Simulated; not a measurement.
**Al3GaN4: rattled cells**

Aim: for Al3GaN4, see what random moves of the atoms cost.

Method: DFT PBEsol, scalar-relativistic, plane waves, PAW.

### Step 1. The starting structure

It takes space group P-43m (No. 215, cubic). Conventional cell: a = 4.401 Å, b = 4.401 Å, c = 4.401 Å, α = 90.00°, β = 90.00°, γ = 90.00°. Around Al (site symmetry -42m) lie 4 N at 1.89 Å. Around Ga (site symmetry -43m) lie 4 N at 1.95 Å. N (site symmetry 3m) has 3 Al at 1.89 Å and 1 Ga at 1.95 Å in its first shell of neighbours.

As a file:

```
Al Ga N
1.0
     4.40144    0.00000    0.00000
     0.00000    4.40144    0.00000
     0.00000    0.00000    4.40144
Al Ga N
3 1 4
Direct
  0.50000 0.50000 0.00000
  0.50000 0.00000 0.50000
  0.00000 0.50000 0.50000
  0.00000 0.00000 0.00000
  0.74416 0.74416 0.25584
  0.74416 0.25584 0.74416
  0.25584 0.74416 0.74416
  0.25584 0.25584 0.25584
```

It goes back to an entry of the Materials Project, which need not be the stable form.

The cell is taken as given, not relaxed at this level.

### Step 2. Zero of energy

Reference values: F = -6840.5707 eV; pressure 0.78 GPa; largest force 0.100 eV/Å; gap on the mesh 3.33 eV. It was computed beforehand with the settings of the runs below.

### Step 3. Setting up rattled cells

All atoms are moved at random with no net shift, in some cells together with a random strain.

### Step 4. Point rms move = 0.123 Å

input.yaml

```yaml
crystal:
  lattice:
    - [4.4538204382, 0.0132787992, -0.0461379471]
    - [0.0132787992, 4.4072039973, 0.0254116673]
    - [-0.0461379471, 0.0254116673, 4.4341525175]
  atoms:
    - { symbol: Al, position: [0.4947049142, 0.5060851431, 0.0092731599] }
    - { symbol: Al, position: [0.5136760927, 0.0337906972, 0.4966231693] }
    - { symbol: Al, position: [0.0113464014, 0.47065737, 0.5119743978] }
    - { symbol: Ga, position: [-0.024750716, 0.0080303844, 0.0001478404] }
    - { symbol: "N", position: [0.7442463846, 0.6999802969, 0.23894326] }
    - { symbol: "N", position: [0.7508366133, 0.2747541021, 0.7442541451] }
    - { symbol: "N", position: [0.2509458118, 0.7393067537, 0.7507245504] }
    - { symbol: "N", position: [0.2589944981, 0.2673952527, 0.2480594771] }
basis:
  ecutwfc: 420
kpoints:
  mp_grid: { grid: [6, 6, 6] }
hamiltonian:
  xc: pbesol
scf:
  occupations: { method: gaussian, width: 0.05 }
output:
  forces: true
  stress: true
  eigenvalues: true
```

The run is started by

```console
> dft run input.yaml --threads 2 --pin off --max-ram 5120MiB --backend cpu --events-out ev --progress --plain --runs-dir out
```

Output, cut to the lines that bear on the results:

```text
Warning: RAYON_NUM_THREADS=2 ignored (pool sized by the plan → 2); use --threads N
[...]
Pseudopotentials: kind: paw
Pseudopotential: Al, paw, valence charge 3, recommended cutoff 420 eV (normal), Al.paw
Pseudopotential: Ga, paw, valence charge 13, recommended cutoff 420 eV (normal), Ga.paw
Pseudopotential: N, paw, valence charge 5, recommended cutoff 420 eV (normal), N.paw
Functional definition: PBEsol
[...]
Crystal: 8 atoms, lattice volume = 87.024 Å³
Basis set: ecut = 420 eV, 1733 PW (Γ), exchange–correlation on 60×60×60 points (8 copies of the dense FFT grid, shifted against one another)
Bands: 29, of which v1, the nominal top of the filled ones, is band 21 counted from 1 (20 counted from 0)
Symmetry: 1 space group operations
Space group: P1 (ITA 1), of the structure as read, at distance tolerance 4.4e-5 Å
k-points: 112 of 216 (time reversal used)
[...]
SCF iter   1: F=—  HF=-6839.285854 eV  |F-HF|=—  |Δ(HF+E_count)|=         —  Δρ=1.08e-2  dr2=1.05e-1  ethr=1.77e-3  ⟨swp⟩=6.9  Hψ=16583  notcnv=0  defer=6
[...]
SCF iter   7: F=-6839.256339 eV  HF=-6839.256339 eV  |F-HF|=3.67e-8  |Δ(HF+E_count)|=   7.14e-8  Δρ=8.11e-6  dr2=5.51e-8  ethr=2.38e-10  ⟨swp⟩=8.4  Hψ=13344  notcnv=0
[...]
SCF converged after 7 iterations
Free energy (F): -6839.256339 eV
[...]
E sigma→0 (E₀):  -6839.256339 eV
Fermi energy:    8.669770 eV
[...]
--- Forces (eV/Å), atoms counted from 1 ---
  atom   1  Al    -1.02563043    -0.29652664    -2.04618075
  atom   2  Al    -0.89399888    -3.18038391     0.02249413
  atom   3  Al     0.44667611     2.95618962    -1.08828125
  atom   4  Ga     1.53427520    -1.84956775     0.40393639
  atom   5  N      1.66461177     3.74852353     2.51595950
  atom   6  N     -1.21830744    -1.25880583     0.59427437
  atom   7  N      0.06231708     1.44684233    -0.70377780
  atom   8  N     -0.56995544    -1.56617609     0.30154466
[...]
--- Stress (GPa, compression-positive) ---
        2.580807       2.373276       5.599879
        2.373355      -2.521484      -2.213899
        5.599913      -2.213908       2.750814
  P = ⅓ Tr σ = 0.9367 GPa (9.367 kbar)
--- Band table (eV; the first three rows and the last of 112) ---
  k-point 0: bands = ["-7.9046", "-6.4647", "-6.0528", "-5.9493", "-5.5850", "-5.5445", "-4.7015", "-4.4636", "-4.2095", "1.5440", "2.2488", "2.5100", "4.9023", "5.1272", "5.2211", "5.4069", "5.6597", "5.7153", "7.0588", "7.3488", "7.6031", "9.7192", "10.2026", "11.0458", "11.4242", [...]
[...]
```

It took 14 s on 2 threads of Arm Neoverse V1, shared host; peak memory 0.47 GiB.

### Step 5. Point rms move = 0.080 Å

input.yaml

```yaml
crystal:
  lattice:
    - [4.3977374108, 0.03211264, -0.047187491]
    - [0.03211264, 4.3355460193, -0.0249156716]
    - [-0.047187491, -0.0249156716, 4.4274834215]
  atoms:
    - { symbol: Al, position: [0.4974550706, 0.4927651558, 0.0003831749] }
    - { symbol: Al, position: [0.4926486954, -0.0044976072, 0.4829893897] }
    - { symbol: Al, position: [0.0098140061, 0.4936211351, 0.5028851479] }
    - { symbol: Ga, position: [-0.0011775845, -0.0217575461, 0.023965087] }
    - { symbol: "N", position: [0.7418017427, 0.7439304742, 0.2519104571] }
    - { symbol: "N", position: [0.744934186, 0.2676268193, 0.7295699128] }
    - { symbol: "N", position: [0.2578496001, 0.7668645351, 0.7413865513] }
    - { symbol: "N", position: [0.2566742836, 0.2614470337, 0.2669102793] }
basis:
  ecutwfc: 420
kpoints:
  mp_grid: { grid: [6, 6, 6] }
hamiltonian:
  xc: pbesol
scf:
  occupations: { method: gaussian, width: 0.05 }
output:
  forces: true
  stress: true
  eigenvalues: true
```

The run is started by

```console
> dft run input.yaml --threads 2 --pin off --max-ram 5120MiB --backend cpu --events-out ev --progress --plain --runs-dir out
```

Output, cut to the lines that bear on the results:

```text
[...]
SCF converged after 7 iterations
Free energy (F): -6840.025204 eV
[...]
E sigma→0 (E₀):  -6840.025204 eV
Fermi energy:    9.154595 eV
[...]
--- Forces (eV/Å), atoms counted from 1 ---
  atom   1  Al     0.19396924     0.20919656    -0.91564950
  atom   2  Al     1.22063055     0.47641178     1.85419594
  atom   3  Al    -0.97698970     0.97852784     0.74745442
  atom   4  Ga    -0.02806230     1.83363002    -1.96050810
  atom   5  N     -0.01110566    -0.80891889     0.40884135
  atom   6  N     -0.05945674    -1.14685116     1.13091790
  atom   7  N     -0.20881883    -1.36707854     0.51570453
  atom   8  N     -0.13014575    -0.17494640    -1.78091185
[...]
--- Stress (GPa, compression-positive) ---
        4.727191      -2.404815      -0.735433
       -2.404831       5.071246       1.353215
       -0.735444       1.353187       2.202634
  P = ⅓ Tr σ = 4.0004 GPa (40.004 kbar)
--- Band table (eV; the first three rows and the last of 112) ---
  k-point 0: bands = ["-7.6533", "-6.0829", "-5.9055", "-5.5486", "-5.1667", "-5.1484", "-4.2201", "-4.0804", "-3.9140", "1.8481", "2.6601", "2.7319", "5.2946", "5.5459", "5.5967", "5.7326", "5.8233", "5.9637", "7.3419", "7.7653", "8.0050", "10.3042", "11.0072", "11.2846", "11.4509", [...]
[...]
```

It took 13 s on 2 threads of Arm Neoverse V1, shared host; peak memory 0.47 GiB.

### Step 6. At rms move = 0.046 Å

input.yaml

```yaml
crystal:
  lattice:
    - [4.4536034351, 0.0639732435, -0.0182938051]
    - [0.0639732435, 4.37959971, -0.0479293883]
    - [-0.0182938051, -0.0479293883, 4.375496892]
  atoms:
    - { symbol: Al, position: [0.5104986991, 0.5045868702, 0.0043948461] }
    - { symbol: Al, position: [0.4997663123, -0.0009074576, 0.4970239481] }
    - { symbol: Al, position: [-0.000831665, 0.4862757473, 0.4994814344] }
    - { symbol: Ga, position: [-0.0028102655, 0.0027689495, 0.0038369838] }
    - { symbol: "N", position: [0.7497965008, 0.7528047896, 0.2561683489] }
    - { symbol: "N", position: [0.7350264898, 0.2668332184, 0.7437996196] }
    - { symbol: "N", position: [0.2527800679, 0.732095902, 0.7435779711] }
    - { symbol: "N", position: [0.2557738606, 0.2555419807, 0.2517168479] }
basis:
  ecutwfc: 420
kpoints:
  mp_grid: { grid: [6, 6, 6] }
hamiltonian:
  xc: pbesol
scf:
  occupations: { method: gaussian, width: 0.05 }
output:
  forces: true
  stress: true
  eigenvalues: true
```

The run is started by

```console
> dft run input.yaml --threads 2 --pin off --max-ram 5120MiB --backend cpu --events-out ev --progress --plain --runs-dir out
```

Output, cut to the lines that bear on the results:

```text
[...]
SCF converged after 7 iterations
Free energy (F): -6840.336044 eV
[...]
E sigma→0 (E₀):  -6840.336044 eV
Fermi energy:    9.102943 eV
[...]
--- Forces (eV/Å), atoms counted from 1 ---
  atom   1  Al    -1.24746544     0.23230374     0.21686541
  atom   2  Al    -0.56647864    -0.09042463     0.77480616
  atom   3  Al    -0.07725374     0.99944959     0.31529891
  atom   4  Ga     0.22802315    -0.27394181    -0.64713223
  atom   5  N      0.16977345    -0.53149326    -0.01904870
  atom   6  N      0.92548213    -1.18982687    -0.38283184
  atom   7  N      0.17599829     0.97565940    -0.05177739
  atom   8  N      0.39190017    -0.12170137    -0.20615739
[...]
--- Stress (GPa, compression-positive) ---
       -0.180216      -5.773304       0.254143
       -5.773290       1.614160       5.830496
        0.254161       5.830504       2.290463
  P = ⅓ Tr σ = 1.2415 GPa (12.415 kbar)
--- Band table (eV; the first three rows and the last of 112) ---
  k-point 0: bands = ["-7.6330", "-5.9820", "-5.9194", "-5.8073", "-5.1838", "-5.1762", "-4.2325", "-4.2150", "-4.0359", "1.7587", "2.6006", "2.7011", "5.2991", "5.4278", "5.5571", "5.6051", "5.6895", "5.7369", "7.3788", "7.6010", "7.6628", "10.5431", "10.9275", "11.0023", "11.0621", [...]
[...]
```

Wall time 13 s (2 threads of Arm Neoverse V1, shared host); peak memory 0.47 GiB.

### Step 7. rms move = 0.081 Å

input.yaml

```yaml
crystal:
  lattice:
    - [4.40143853, 0.0, 0.0]
    - [0.0, 4.40143853, 0.0]
    - [0.0, 0.0, 4.40143853]
  atoms:
    - { symbol: Al, position: [0.5062818844, 0.5075990083, -0.0111250078] }
    - { symbol: Al, position: [0.4848482492, -0.0137435549, 0.5172222616] }
    - { symbol: Al, position: [-0.0092803899, 0.5217061949, 0.5090619853] }
    - { symbol: Ga, position: [0.0031513828, -0.0031137273, -0.020033967] }
    - { symbol: "N", position: [0.7414941331, 0.7447378726, 0.2545152575] }
    - { symbol: "N", position: [0.7404845452, 0.252780987, 0.7372401986] }
    - { symbol: "N", position: [0.2668766017, 0.7282229023, 0.7550599041] }
    - { symbol: "N", position: [0.2661435935, 0.2618103171, 0.2580593677] }
basis:
  ecutwfc: 420
kpoints:
  mp_grid: { grid: [6, 6, 6] }
hamiltonian:
  xc: pbesol
scf:
  occupations: { method: gaussian, width: 0.05 }
output:
  forces: true
  stress: true
  eigenvalues: true
  write_density: true
  write_potential: true
  elf: true
  volumetric_format: npy
```

The run is started by

```console
> dft run input.yaml --threads 2 --pin off --max-ram 5120MiB --backend cpu --events-out ev --progress --plain --runs-dir out
```

Output:

```text
Warning: RAYON_NUM_THREADS=2 ignored (pool sized by the plan → 2); use --threads N
Engine: dft, aarch64-unknown-linux-gnu
Pseudopotentials: kind: paw
Pseudopotential: Al, paw, valence charge 3, recommended cutoff 420 eV (normal), Al.paw
Pseudopotential: Ga, paw, valence charge 13, recommended cutoff 420 eV (normal), Ga.paw
Pseudopotential: N, paw, valence charge 5, recommended cutoff 420 eV (normal), N.paw
Functional definition: PBEsol
  exchange = pbesol_x
  correlation = pbesol_c
Crystal: 8 atoms, lattice volume = 85.268 Å³
Basis set: ecut = 420 eV, 1743 PW (Γ), exchange–correlation on 60×60×60 points (8 copies of the dense FFT grid, shifted against one another)
Bands: 29, of which v1, the nominal top of the filled ones, is band 21 counted from 1 (20 counted from 0)
Symmetry: 1 space group operations
Space group: P1 (ITA 1), of the structure as read, at distance tolerance 4.4e-5 Å
k-points: 112 of 216 (time reversal used)
Non-local potential: Al, projectors of the file, l = 0: 2, l = 1: 2, l = 2: 1
Non-local potential: Ga, projectors of the file, l = 0: 2, l = 1: 2, l = 2: 3, l = 3: 1
Non-local potential: N, projectors of the file, l = 0: 2, l = 1: 2, l = 2: 1
PAW form: soft (Blöchl's): semilocal exchange-correlation on the pseudo side does not see the compensation charge
PAW frozen core: Al, regenerated for the run's functional, and the local potential with it (the file was generated under x = pbe(κ = 0.804, μ = 0.2195149727645171), c = pbe(β = 0.06672455060314922))
PAW frozen core: Ga, regenerated for the run's functional, and the local potential with it (the file was generated under x = pbe(κ = 0.804, μ = 0.2195149727645171), c = pbe(β = 0.06672455060314922))
PAW frozen core: N, regenerated for the run's functional, and the local potential with it (the file was generated under x = pbe(κ = 0.804, μ = 0.2195149727645171), c = pbe(β = 0.06672455060314922))
PAW one-centre angular grid: Al, 110 points (default); XC on 64 Gauss nodes
PAW one-centre angular grid: Ga, 590 points (default); XC on 64 Gauss nodes
PAW one-centre angular grid: N, 110 points (default); XC on 64 Gauss nodes
Initial density: superposition of atomic densities (neutral atoms: chi_scale 0, normalization atom), corrected by the library's trained network
Initial wavefunctions: pseudopotential atomic-orbital guess
Functional: x = pbesol(κ = 0.804, μ = 0.12345679012345678), c = pbesol(β = 0.046)
SCF iter   1: F=—  HF=-6839.959155 eV  |F-HF|=—  |Δ(HF+E_count)|=         —  Δρ=1.08e-2  dr2=1.02e-1  ethr=1.77e-3  ⟨swp⟩=6.8  Hψ=16592  notcnv=0  defer=5
preconditioner: auto → Resta (q_TF=auto, 2.425 Å⁻¹)  ε∞=4.2  [insulator: Δε(μ)=2.097 eV  Ē_g=14.559 eV  σ=0.050 eV  W_gap=1.00  n_scr=18 (ndim 8)  ℏωp=26.1 eV  f_vac=0.000  D(μ)=0.00/eV (n_scr^D=0)  ε∞_Penn≈4.2]
SCF iter   2: F=—  HF=-6839.930391 eV  |F-HF|=—  |Δ(HF+E_count)|=   2.88e-2  Δρ=1.72e-3  dr2=2.02e-3  ethr=2.42e-4  ⟨swp⟩=2.4  Hψ=6155  notcnv=0  defer=381
SCF iter   3: F=—  HF=-6839.930169 eV  |F-HF|=—  |Δ(HF+E_count)|=   2.22e-4  Δρ=8.80e-4  dr2=5.16e-4  ethr=4.81e-6  ⟨swp⟩=1.7  Hψ=3574  notcnv=0  defer=381
SCF iter   4: F=—  HF=-6839.930127 eV  |F-HF|=—  |Δ(HF+E_count)|=   4.20e-5  Δρ=2.30e-4  dr2=4.71e-5  ethr=1.23e-6  ⟨swp⟩=2.5  Hψ=5349  notcnv=0  defer=381
SCF iter   5: F=—  HF=-6839.930141 eV  |F-HF|=—  |Δ(HF+E_count)|=   1.33e-5  Δρ=8.59e-5  dr2=4.64e-6  ethr=1.12e-7  ⟨swp⟩=2.0  Hψ=5202  notcnv=0  defer=381
SCF iter   6: F=—  HF=-6839.930142 eV  |F-HF|=—  |Δ(HF+E_count)|=   1.47e-6  Δρ=2.53e-5  dr2=5.37e-7  ethr=1.10e-8  ⟨swp⟩=2.5  Hψ=5483  notcnv=0  defer=381
SCF iter   7: F=-6839.930142 eV  HF=-6839.930142 eV  |F-HF|=2.07e-8  |Δ(HF+E_count)|=   1.57e-7  Δρ=6.68e-6  dr2=3.77e-8  ethr=2.38e-10  ⟨swp⟩=13.2  Hψ=22497  notcnv=0
SCF 1 converged in 7 iterations: F = -6839.930142 eV  dr2 = 3.77e-8
  Residual-converged pass: ⟨swp⟩=1.0  Hψ=3696  notcnv=0  max |occ|·‖R‖ = 7.1e-9 eV (tolerance 1.0e-8 eV)  dr2=3.77e-8  dr2_onsite=8.76e-9  max |Δocc| = 4.5e-220
SCF converged after 7 iterations
Free energy (F): -6839.930142 eV
Harris-Foulkes:  -6839.930142 eV  (|F-HF|=2.07e-8)
Internal energy: -6839.930142 eV  (E = F + TS)
E sigma→0 (E₀):  -6839.930142 eV
Fermi energy:    8.861474 eV
--- Per-component energies (eV) ---
  E_band       = 20.961764
  E_kinetic    = 723.311637
  E_local      = -3035.263510  (includes V_loc(G=0)·N_el)
  E_nonlocal   = 643.043872
  E_hartree    = 1326.581591
  E_xc         = -429.713467
  E_vxc        = -456.143088  (∫ρ·V_xc dr)
  E_paw        = -3809.379078  (= ΣΔE_a)
  E_vpaw       = -507.143924  (= ΣTr[D̂ρ^β])
  E_aug_tail   = 0.000284  (compensation charges beyond the density's cutoff)
  E_ewald      = -2259.544260
  E_core_change = 1.032790  (= ΣΔE_core)
  E_smearing   = -0.000000  (= −TS)
  E_closure    = 0.000000  (closes the sum)
  Σ components = -6839.930142   (vs F -6839.930142, Δ=0.00e0)
--- Forces (eV/Å), atoms counted from 1 ---
  atom   1  Al     0.54705779    -2.02553463     2.36825729
  atom   2  Al     1.02631750     1.63251830    -2.20639639
  atom   3  Al     0.65647845    -2.19156561    -1.39209841
  atom   4  Ga    -0.05840405     1.01064105     2.09911725
  atom   5  N      0.20141363     0.72521639    -0.12024176
  atom   6  N      0.39686843     0.03136718     0.20734987
  atom   7  N     -1.73886252     1.22493808    -0.88701293
  atom   8  N     -1.03086094    -0.40761850    -0.06902906
  max |Σ_I F_I| component: 5.41e-5 eV/Å
--- Stress (GPa, compression-positive) ---
        2.772347      -1.429788       2.129831
       -1.429817       1.728558      -2.513379
        2.129828      -2.513346       1.787378
  P = ⅓ Tr σ = 2.0961 GPa (20.961 kbar)
--- Band table (eV; the first three rows and the last of 112) ---
  k-point 0: bands = ["-7.7863", "-6.2085", "-5.9322", "-5.6679", "-5.2950", "-5.2866", "-4.4717", "-4.2139", "-3.8998", "1.7019", "2.4836", "2.5764", "5.2411", "5.3607", "5.4687", "5.5794", "5.7081", "5.7734", "7.5384", "7.6612", "7.7152", "9.9569", "10.7475", "10.9857", "11.8225", "14.2908", "15.9237", "16.1057", "19.2646"]
  k-point 1: bands = ["-7.6764", "-6.2143", "-5.9598", "-5.6758", "-5.2901", "-5.2851", "-4.5388", "-4.3041", "-3.9180", "1.8939", "2.6964", "2.7322", "5.0186", "5.2262", "5.2582", "5.4260", "5.5737", "5.6592", "7.0113", "7.4928", "7.5898", "10.5231", "11.2810", "11.5429", "12.3470", "14.6688", "16.1875", "16.5544", "18.9262"]
  k-point 2: bands = ["-7.3983", "-6.2344", "-6.0541", "-5.6923", "-5.2832", "-5.2744", "-4.8878", "-4.3284", "-3.8816", "2.3239", "3.0310", "3.3669", "4.4928", "4.6378", "4.7760", "4.9116", "5.7335", "5.8618", "5.9599", "7.1648", "7.3107", "11.6612", "12.4395", "12.6637", "13.4999", "15.3826", "16.8193", "17.6443", "18.2600"]
  k-point 111: bands = ["-6.8293", "-6.3133", "-6.0341", "-5.4452", "-5.2581", "-5.2497", "-4.6685", "-4.4936", "-4.2283", "0.5952", "1.2627", "1.4654", "2.0407", "6.1543", "6.3874", "6.7096", "6.8152", "7.1817", "7.3307", "7.4886", "7.7661", "12.7192", "14.1141", "14.3594", "14.5099", "16.1813", "16.7284", "17.1508", "17.6559"]
```

Run time: 19 s. Hardware: 2 threads of Arm Neoverse V1, shared host; peak memory 0.48 GiB.

Density in a lattice plane of the grid's cell (edges 4.40 and 4.40 Å, at 0.986 of the third edge), which holds Al and Ga.

Values in e/Å³, 12 rows by 12 columns:
```
20.34  6.17  0.80  0.27  0.15  0.09  0.07  0.08  0.12  0.24  0.69  5.23
 1.66  0.94  0.45  0.31  0.22  0.15  0.11  0.13  0.18  0.26  0.40  0.87
 0.29  0.29  0.29  0.32  0.29  0.22  0.17  0.20  0.24  0.27  0.27  0.28
 0.11  0.14  0.20  0.27  0.29  0.20  0.14  0.20  0.26  0.24  0.18  0.14
 0.06  0.08  0.13  0.20  0.19  0.09  0.07  0.11  0.21  0.19  0.12  0.08
 0.05  0.06  0.10  0.16  0.14  0.07  0.06  0.09  0.18  0.16  0.10  0.06
 0.06  0.07  0.12  0.18  0.19  0.12  0.09  0.15  0.24  0.21  0.13  0.08
 0.11  0.11  0.16  0.22  0.24  0.20  0.18  0.24  0.30  0.29  0.21  0.13
 0.21  0.19  0.21  0.23  0.22  0.18  0.16  0.21  0.29  0.33  0.29  0.23
 0.63  0.47  0.30  0.22  0.16  0.11  0.10  0.14  0.21  0.30  0.36  0.48
 6.28  2.38  0.55  0.22  0.12  0.07  0.06  0.08  0.14  0.24  0.53  2.10
43.49 11.97  1.00  0.24  0.11  0.06  0.05  0.06  0.11  0.23  0.86  9.95
```
Columns run along the first of these edges and rows up along the second, over one cell in 12 and 12 even steps from the bottom left corner. Atoms in the plane (fractional): Al at (0.48, 0.52), Ga at (0.00, 0.98).

ELF in the same plane.

Ten even steps from '0' (0.01) to '9' (0.63):
```
200123222100000012222100
001233343210000123333210
112334555421111234443321
233346777542223456654333
223457888753234677765432
222457899752124788765432
112346788520013677754321
001134554200001355532110
000112321000000123321100
000012220000000022221000
000123332000000234322100
001134565310003577653210
111246788642136899875421
112356788743346899987532
223456777542235799987532
223345665422124678876432
223334443211112456664332
112333332100001234443321
000233221000000112333200
200122221000000012222100
```
Columns run along the first of these edges and rows up along the second, over one cell in 24 and 20 even steps from the bottom left corner. Atoms in the plane (fractional): Al at (0.48, 0.52), Ga at (0.00, 0.98).

Both are smooth fields of the valence electrons: close to the nuclei they are not physical.

Maxima of ELF outside the ion cores: 0.90 on the N–Al line, 0.8 Å from N; 0.82 in the shell around N, 0.7 Å from N.

(Continued in part 2 of 2.)
